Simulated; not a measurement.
# A two-dimensional sheet of ZrSeS: a line through an energy map, part 2 of 2

How does the energy of a two-dimensional sheet of ZrSeS (3 atoms in the cell) vary with lattice constant a of the sheet (both vectors scaled alike), at thickness: height of S3 above Se1, all heights scaled alike = 2.732 Å?

DFT PBE+D3(BJ), scalar-relativistic, plane waves, PAW.

### 8 Variant: ecutwfc 40.4 Ry, scf.algorithm density_mixing, n_extra_bands 16

The input, input.yaml:

```yaml
crystal:
  lattice:
    - [3.898, 0.0, 0.0]
    - [-1.949, 3.3757670239, 0.0]
    - [0.0, 0.0, 32.1059203478]
  atoms:
    - { symbol: Se, position: [0.3333333333, 0.6666666667, 0.4574122332] }
    - { symbol: Zr, position: [0.6666666667, 0.3333333333, 0.503415615] }
    - { symbol: S, position: [0.0, 0.0, 0.5425055733] }
  periodic: [true, true, false]
basis:
  ecutwfc: "40.4 Ry"
kpoints:
  mp_grid: { grid: [12, 12, 1] }
hamiltonian:
  xc: pbe
  dispersion: d3bj
scf:
  occupations: { method: gaussian, width: 0.02 }
  algorithm: density_mixing
  n_extra_bands: 16
output:
  forces: true
  eigenvalues: true
  stress: true
```

Launch:

```console
$ dft run input.yaml --threads 1 --pin off --max-ram 3072MiB --backend cpu --events-out ev --progress --plain --runs-dir out
```

The log of the run, shortened:

```text
Warning: RAYON_NUM_THREADS=1 ignored (pool sized by the plan → 1); use --threads N
scf.n_extra_bands = 16 over 17 filled bands (N_el = 34.0): the run solves 33 bands
[...]
Pseudopotentials: kind: paw
Pseudopotential: Se, paw, valence charge 16, recommended cutoff 420 eV (normal), Se.paw
Pseudopotential: Zr, paw, valence charge 12, recommended cutoff 420 eV (normal), Zr.paw
Pseudopotential: S, paw, valence charge 6, recommended cutoff 420 eV (normal), S.paw
Functional definition: PBE
[...]
Crystal: 3 atoms, lattice volume = 422.473 Å³
Basis set: ecut = 549.6700021689576 eV, 12441 PW (Γ), exchange–correlation on 60×60×500 points (8 copies of the dense FFT grid, shifted against one another)
Bands: 33, of which v1, the nominal top of the filled ones, is band 17 counted from 1 (16 counted from 0)
Symmetry: 6 space group operations
Space group: P3m1 (ITA 156), of the structure as read, at distance tolerance 7.5e-5 Å
k-points: 19 of 144 (time reversal used)
[...]
SCF iter   1: F=—  HF=-10559.925332 eV  |F-HF|=—  |Δ(HF+E_count)|=         —  Δρ=1.03e-3  dr2=6.40e-3  ethr=1.77e-3  ⟨swp⟩=11.1  Hψ=4649  notcnv=0  defer=71
[...]
SCF iter   8: F=-10559.926142 eV  HF=-10559.926141 eV  |F-HF|=2.27e-8  |Δ(HF+E_count)|=   7.86e-9  Δρ=1.01e-6  dr2=1.17e-8  ethr=2.94e-10  ⟨swp⟩=23.8  Hψ=5667  notcnv=0
[...]
SCF converged after 8 iterations
Free energy (F): -10559.926142 eV
[...]
E sigma→0 (E₀):  -10559.926142 eV
Fermi energy:    -5.509735 eV
[...]
--- Forces (eV/Å), atoms counted from 1 ---
  atom   1  Se     0.00000000    -0.00000000    -0.74089401
  atom   2  Zr     0.00000000     0.00000000     0.28834642
  atom   3  S     -0.00000000     0.00000000     0.45256573
[...]
--- 2D stress c σ (N/m, compression-positive) ---
       -2.236082       0.000000       0.000000
        0.000000      -2.236082       0.000000
        0.000000       0.000000       0.000000
  P = ½ c Tr σ = -2.2361 N/m
--- Band table (eV; the first three rows and the last of 19) ---
[...]
  ° read free of the cell's end (the report's vacuum.weakly_bound_levels)
```

It took 40 s on 1 thread of Arm Neoverse V1, shared host; peak memory 0.8 GiB.

| run | ending | energy change | gap (eV) | force (eV/Å) | cycles | time |
| --- | --- | --- | --- | --- | --- | --- |
| step 7 | converged | 0 | 1.39 | 0.74 | 8 | 16 s |
| variant | converged | -0.4 meV/atom | 1.39 | 0.74 | 8 | 40 s |

Changing the cutoff, solver and band count leaves the energy as it was (-0.4 meV/atom). Cost: 40 s against 16 s.

### 9 Point (3.997 Å, 2.732 Å)

The input, input.yaml:

```yaml
crystal:
  lattice:
    - [3.997, 0.0, 0.0]
    - [-1.9985, 3.4615035389, 0.0]
    - [0.0, 0.0, 32.1059203478]
  atoms:
    - { symbol: Se, position: [0.3333333333, 0.6666666667, 0.4574122332] }
    - { symbol: Zr, position: [0.6666666667, 0.3333333333, 0.503415615] }
    - { symbol: S, position: [0.0, 0.0, 0.5425055733] }
  periodic: [true, true, false]
basis:
  ecutwfc: 420
kpoints:
  mp_grid: { grid: [12, 12, 1] }
hamiltonian:
  xc: pbe
  dispersion: d3bj
scf:
  occupations: { method: gaussian, width: 0.02 }
output:
  forces: true
  stress: true
  eigenvalues: true
```

Launch:

```console
$ dft run input.yaml --threads 1 --pin off --max-ram 3072MiB --backend cpu --events-out ev --progress --plain --runs-dir out
```

The log of the run, shortened:

```text
Warning: RAYON_NUM_THREADS=1 ignored (pool sized by the plan → 1); use --threads N
[...]
[... 5 set-up lines as earlier in the session ...]
[...]
Crystal: 3 atoms, lattice volume = 444.206 Å³
Basis set: ecut = 420 eV, 8711 PW (Γ), exchange–correlation on 54×54×432 points (8 copies of the dense FFT grid, shifted against one another)
Bands: 21, of which v1, the nominal top of the filled ones, is band 17 counted from 1 (16 counted from 0)
[... 1 set-up line as earlier in the session ...]
Space group: P3m1 (ITA 156), of the structure as read, at distance tolerance 7.6e-5 Å
k-points: 19 of 144 (time reversal used)
[...]
SCF iter   1: F=—  HF=-10559.775454 eV  |F-HF|=—  |Δ(HF+E_count)|=         —  Δρ=1.15e-3  dr2=1.14e-2  ethr=1.77e-3  ⟨swp⟩=12.9  Hψ=2928  notcnv=0
[...]
SCF iter   7: F=-10559.775859 eV  HF=-10559.775859 eV  |F-HF|=2.76e-7  |Δ(HF+E_count)|=   1.96e-8  Δρ=4.25e-6  dr2=7.55e-8  ethr=2.94e-10  ⟨swp⟩=7.9  Hψ=2503  notcnv=0
[...]
SCF converged after 7 iterations
Free energy (F): -10559.775859 eV
[...]
E sigma→0 (E₀):  -10559.775859 eV
Fermi energy:    -5.611816 eV
[...]
--- Forces (eV/Å), atoms counted from 1 ---
  atom   1  Se    -0.00000000     0.00000000    -0.25688864
  atom   2  Zr     0.00000000    -0.00000000     0.27140960
  atom   3  S      0.00000000    -0.00000000    -0.01464136
[...]
--- 2D stress c σ (N/m, compression-positive) ---
       -4.715243      -0.000000      -0.000000
       -0.000000      -4.715243       0.000000
        0.000000       0.000000       0.000000
  P = ½ c Tr σ = -4.7152 N/m
--- Band table (eV; the first three rows and the last of 19) ---
[... band rows left out ...]
[...]
```

Wall time 16 s (1 thread of Arm Neoverse V1, shared host); peak memory 0.56 GiB.

From the log: gap on the mesh 1.41 eV; ionisation potential 6.28 eV (top face), 6.36 eV (bottom face); electron affinity 4.87 eV (top face), 4.95 eV (bottom face).

### 10 What came out

The summary covers parts 1 to 2.

```
lattice constant a of the sheet (both vectors scaled alike) (Å)  step  energy (meV/atom)  slope (meV/atom per Å)  band gap on the k-mesh (eV)
                                                          3.405     3                527                   −2853                         0.34
                                                          3.503     4                291                   −1997                         0.66
                                                          3.602     –                130                   −1263                         0.92
                                                          3.701     5                 37                    −642                         1.12
                                                          3.799     6                  0                    −125                         1.28
                                                          3.898     7                 10                     314                         1.39
                                                          3.997     9                 60                     679                         1.41
```

Energies count from the lowest point of the line. Rows without a step come from runs not printed here or follow by symmetry. Slopes come from the forces (and the stress, where the cell changes), not from differences of energies.

```csv
run,outcome
"step 8, run with ecutwfc 40.4 Ry, scf.algorithm density_mixing, n_extra_bands 16 (against step 7)",-0.4 meV/atom
```

What this shows: Along the line the energy is lowest at 3.799 Å. A fit to energies and slopes at the lowest point and its two neighbours puts the minimum at 3.8256 Å, with a curvature of about 4600 meV/atom per Å². The highest point computed, at 3.405 Å, lies 527 meV/atom above the lowest. This is one cut through a surface in two coordinates; the map's lowest point lies off it. The gap on the mesh closes on part of the grid.

The gaps are Kohn-Sham values of a semilocal functional, not quasiparticle or optical gaps. Such gaps usually fall short of the measured ones.
